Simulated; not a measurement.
**GeNH2 (doublet): correlated methods under varied settings at angle N2–Ge1–H3 = 106.4°**

Aim: run GeNH2 (doublet) at one geometry under a spread of methods and options, and see what each costs and gives.

Method: the settings change from run to run; program: unnamed code, Gaussian basis.

28 further runs of the same task are left out: 1 for a mislabelled method, 12 for a known fault of the program, 12 that didn't finish, 3 set aside as unsound or not needed.

## (1) What is computed

The geometry derives from a PBE0/def2-TZVP stationary point (not a proven minimum). One angle is set to the value named; bond lengths are kept. No spin-orbit coupling is included. The filled d shell of Ge may be among the frozen orbitals whatever the setting's name suggests; the logs give the count.

4 atoms, charge 0, spin multiplicity 2.

Atoms are counted from 1 here; the program's logs count them from 0.

Bond lengths: Ge1–N2 1.713 Å, Ge1–H3 1.581 Å, N2–H4 1.013 Å. Angles: N2–Ge1–H3 106.4°, Ge1–N2–H4 127.4°.

## (2) BCCD(T)/cc-pVDZ

File in.yaml:

```yaml
crystal:
  periodic: [false, false, false]
  atoms:
    - {symbol: Ge, position_ang: [0.000000, -0.050388, 0.287703]}
    - {symbol: N, position_ang: [0.000000, 0.198280, -1.406937]}
    - {symbol: H, position_ang: [0.000000, 1.385371, 0.949533]}
    - {symbol: H, position_ang: [0.000000, -0.509395, -2.132363]}
basis:
  gaussian: {orbitals: cc-pVDZ, fitting: {mean_field: def2-universal-jkfit}}
magnetization: {spin_polarized: true, initial_magnetization: 1}
hamiltonian: {xc: {name: r2SCAN}}
correlation: {method: bccd_t, electrons: valence}
```

Started as:

```console
$ dft run in.yaml --threads 1 --pin off --events-out ev --progress --plain --max-ram 2393MiB
```

The program printed, shortened:

```text
Functional definition: r2SCAN
  name "r2SCAN"
  cite "Furness, Kaplan, Ning, Perdew & Sun, J. Phys. Chem. Lett. 11, 8208 (2020) doi:10.1021/acs.jpclett.0c02405"
  cite "Furness, Kaplan, Ning, Perdew & Sun, J. Phys. Chem. Lett. 11, 9248 (2020) doi:10.1021/acs.jpclett.0c03077"
  parent r2scan
[...]
379 factors; integrals over basis functions are off by at most 4.1e-1 eV
[...]
mean field -58036.69046449 eV, -2132.8090358883 hartree, gradient 2.8e-6 eV, S^2 0.762415; 1 other end points of the search recorded, 0 dependent functions left out
10 core orbitals not correlated: weight in the atoms' cores, before any rotation towards them, 1.000 or more for the frozen orbitals, at most 0.000 for the correlated occupied ones
reference -57983.13840451 eV, -2130.8410339830 hartree; 11, 10 occupied and 30, 31 virtual orbitals, 379 factors
second order -8.18092296 eV of doubles, -0.49734386 eV of singles
cycle   1  -8.05451181 eV  change    6.1e-1 eV  update   1.3e-1
[...]
cycle  13  -8.53400092 eV  change    2.1e-6 eV  update   1.6e-5
perturbative correction -0.40959210 eV, -0.0150522321 hartree
Total energy: -57992.08199753 eV, -2131.1697049642 hartree
```

Wall time 6.5 s (1 thread of Arm Neoverse V2, shared host).

From the report: ⟨S²⟩ of the determinant 0.762 (pure doublet: 0.75); correlation -8.9436 eV; largest double amplitude 0.10.

## (3) BCCD on UHF/cc-pVDZ

in.yaml, as its differences from that of step 2:

```diff
@@ -8,5 +8,4 @@
 basis:
-  gaussian: {orbitals: cc-pVDZ, fitting: {mean_field: def2-universal-jkfit}}
+  gaussian: {orbitals: cc-pVDZ}
 magnetization: {spin_polarized: true, initial_magnetization: 1}
-hamiltonian: {xc: {name: r2SCAN}}
-correlation: {method: bccd_t, electrons: valence}
+correlation: {method: bccd, electrons: outside_noble_gas}
```

Launched as before.

The program printed, shortened:

```text
Functional definition: HF
  name "HF"
  cite "Fock, Z. Phys. 61, 126 (1930) doi:10.1007/BF01340294"
  parent pbe
[...]
551 factors; integrals over basis functions are off by at most 1.2e-3 eV
[...]
mean field -57983.99914167 eV, -2130.8726654900 hartree, gradient 4.1e-11 eV, S^2 0.829855; 16 other end points of the search recorded, 0 dependent functions left out
determinant -57983.99914167 eV, -2130.8726654900 hartree, with singles and doubles -57991.24125576 eV, -2131.1388082741 hartree
determinant -57983.68958752 eV, -2130.8612895850 hartree, with singles and doubles -57991.14214836 eV, -2131.1351661444 hartree
determinant -57983.64950213 eV, -2130.8598164741 hartree, with singles and doubles -57991.21815594 eV, -2131.1379593713 hartree
determinant -57983.03840580 eV, -2130.8373590980 hartree, with singles and doubles -57989.57879997 eV, -2131.0777141507 hartree
[...]
determinant -57983.99914167 eV, -2130.8726654900 hartree, with singles and doubles -57991.25714564 eV, -2131.1393922163 hartree
determinant -57983.68958752 eV, -2130.8612895850 hartree, with singles and doubles -57991.19036270 eV, -2131.1369379885 hartree
determinant -57983.64950213 eV, -2130.8598164741 hartree, with singles and doubles -57991.23012912 eV, -2131.1383993776 hartree
15 core orbitals not correlated: weight in the atoms' cores, before any rotation towards them, 0.995 or more for the frozen orbitals, at most 0.004 for the correlated occupied ones
reference -57983.99914167 eV, -2130.8726654900 hartree; 6, 5 occupied and 30, 31 virtual orbitals, 551 factors
second order -6.23160990 eV of doubles, -0.00000000 eV of singles
cycle   1  -7.17158041 eV  change    8.6e-2 eV  update   4.8e-2
[...]
cycle  13  -7.20394318 eV  change   -1.1e-5 eV  update   1.1e-5
WARN: the results are in doubt because among natural orbitals full CI differs from the method by -0.125 eV
Total energy: -57991.20308485 eV, -2131.1374055188 hartree
In doubt: among natural orbitals full CI differs from the method by -0.125 eV
```

Wall time 10 s (1 thread of Arm Neoverse V2, shared host).

From the report: ⟨S²⟩ of the determinant 0.830 (pure doublet: 0.75); correlation -7.2039 eV; largest double amplitude 0.10. The program marks this result as in doubt; its last lines say why.

## (4) CISD/def2-mTZVP

in.yaml, as its differences from that of step 3:

```diff
@@ -8,4 +8,5 @@
 basis:
-  gaussian: {orbitals: cc-pVDZ}
-magnetization: {spin_polarized: true, initial_magnetization: 1}
-correlation: {method: bccd, electrons: outside_noble_gas}
+  gaussian: {orbitals: def2-mTZVP}
+magnetization: {spin_polarized: false, initial_magnetization: 1}
+correlation: {active_space: {ras: {orbitals: [10, 1, 40], electrons: 21, max_holes: 2, max_particles: 2}, fixed_orbitals: true}}
+accuracy: high
```

Launched as before.

The program printed:

```text
Functional definition: HF
  name "HF"
  cite "Fock, Z. Phys. 61, 126 (1930) doi:10.1007/BF01340294"
  parent pbe
  exchange = exact_x
  correlation = 0
1076 factors; integrals over basis functions are off by at most 4.7e-9 eV
mean field evaluation 1: about -57980.0193 eV, gradient 4.2e1 eV
mean field evaluation 2: about -57980.0233 eV, gradient 4.2e1 eV
mean field evaluation 4: about -57984.5228 eV, gradient 5.4e0 eV
mean field evaluation 8: about -57984.6910 eV, gradient 9.8e-1 eV
mean field evaluation 16: about -57984.9020 eV, gradient 9.8e-5 eV
mean field evaluation 32: about -57979.3189 eV, gradient 2.9e1 eV
mean field evaluation 64: about -57984.8937 eV, gradient 5.6e-1 eV
mean field evaluation 96: about -57984.9020 eV, gradient 1.8e-8 eV
mean field -57984.90202602 eV, -2130.9058458779 hartree, gradient 1.8e-8 eV, S^2 0.750000; 11 other end points of the search recorded, 0 dependent functions left out
reference -57984.90202602 eV, -2130.9058458779 hartree; 21, 20 occupied and 40, 41 virtual orbitals, 1076 factors
state -57994.15191434 eV, -2131.2457730038 hartree
Total energy: -57994.15191434 eV, -2131.2457730038 hartree
```

It took 27 s on 1 thread of Arm Neoverse V2, shared host; peak memory 0.25 GiB.

From the report: 211,388 determinants.

## (5) CCSDT/cc-pVDZ

in.yaml, as its differences from that of step 4:

```diff
@@ -8,5 +8,5 @@
 basis:
-  gaussian: {orbitals: def2-mTZVP}
+  gaussian: {orbitals: cc-pVDZ}
 magnetization: {spin_polarized: false, initial_magnetization: 1}
-correlation: {active_space: {ras: {orbitals: [10, 1, 40], electrons: 21, max_holes: 2, max_particles: 2}, fixed_orbitals: true}}
-accuracy: high
+hamiltonian: {xc: {name: B3LYP}}
+correlation: {method: ccsdt, electrons: outside_noble_gas}
```

Launched as before.

The program printed, shortened:

```text
Functional definition: B3LYP
  name "B3LYP"
  cite "Stephens, Devlin, Chabalowski & Frisch, J. Phys. Chem. 98, 11623 (1994) doi:10.1021/j100096a001"
  cite "Becke, Phys. Rev. A 38, 3098 (1988) doi:10.1103/PhysRevA.38.3098"
  cite "Lee, Yang & Parr, Phys. Rev. B 37, 785 (1988) doi:10.1103/PhysRevB.37.785"
  cite "Vosko, Wilk & Nusair, Can. J. Phys. 58, 1200 (1980) doi:10.1139/p80-159"
[...]
998 factors; integrals over basis functions are off by at most 2.2e-7 eV
[...]
mean field -58039.05229761 eV, -2132.8958316547 hartree, gradient 4.9e-6 eV, S^2 0.750000; 1 other end points of the search recorded, 0 dependent functions left out
[...]
15 core orbitals not correlated: weight in the atoms' cores, before any rotation towards them, 0.996 or more for the frozen orbitals, at most 0.003 for the correlated occupied ones
reference -57982.98508415 eV, -2130.8353995638 hartree; 6, 5 occupied and 30, 31 virtual orbitals, 998 factors
second order -7.69134439 eV of doubles, -0.42504849 eV of singles
cycle   1  -7.50828430 eV  change    6.1e-1 eV  update   1.5e-1
[...]
cycle  21  -8.43266149 eV  change    6.4e-7 eV  update   8.9e-7
Total energy: -57991.41774564 eV, -2131.1452941575 hartree
```

It took 15 s on 1 thread of Arm Neoverse V2, shared host.

From the report: correlation -8.4327 eV; T1 0.022; largest double amplitude 0.12. The orbitals are Kohn-Sham ones, so correlation energy and T1 don't compare with those on Hartree-Fock orbitals.

## (6) The runs in one table

 † marks a result that the program doubts.

```tsv
level	correlated	functions	energy (eV)	time
BCCD(T)/cc-pVDZ (on r2SCAN orbitals)	valence	51	-57992.0820	6.5 s
BCCD on UHF/cc-pVDZ †	outside noble gas	51	-57991.2031	10 s
CISD/def2-mTZVP	valence	61	-57994.1519	27 s
CCSDT/cc-pVDZ (on B3LYP orbitals)	outside noble gas	51	-57991.4177	15 s
```

## (7) Outcome

| quantity | value |
| --- | --- |
| runs | 4 |
| quickest | BCCD(T)/cc-pVDZ (on r2SCAN orbitals), 6.5 s |
| slowest | CISD/def2-mTZVP, 27 s |

In words: Total energies in different bases, with other cores or another treatment of relativity can't be set against each other. CISD/def2-mTZVP took 4 times as long as BCCD(T)/cc-pVDZ (on r2SCAN orbitals); the jobs differ in more than the method.
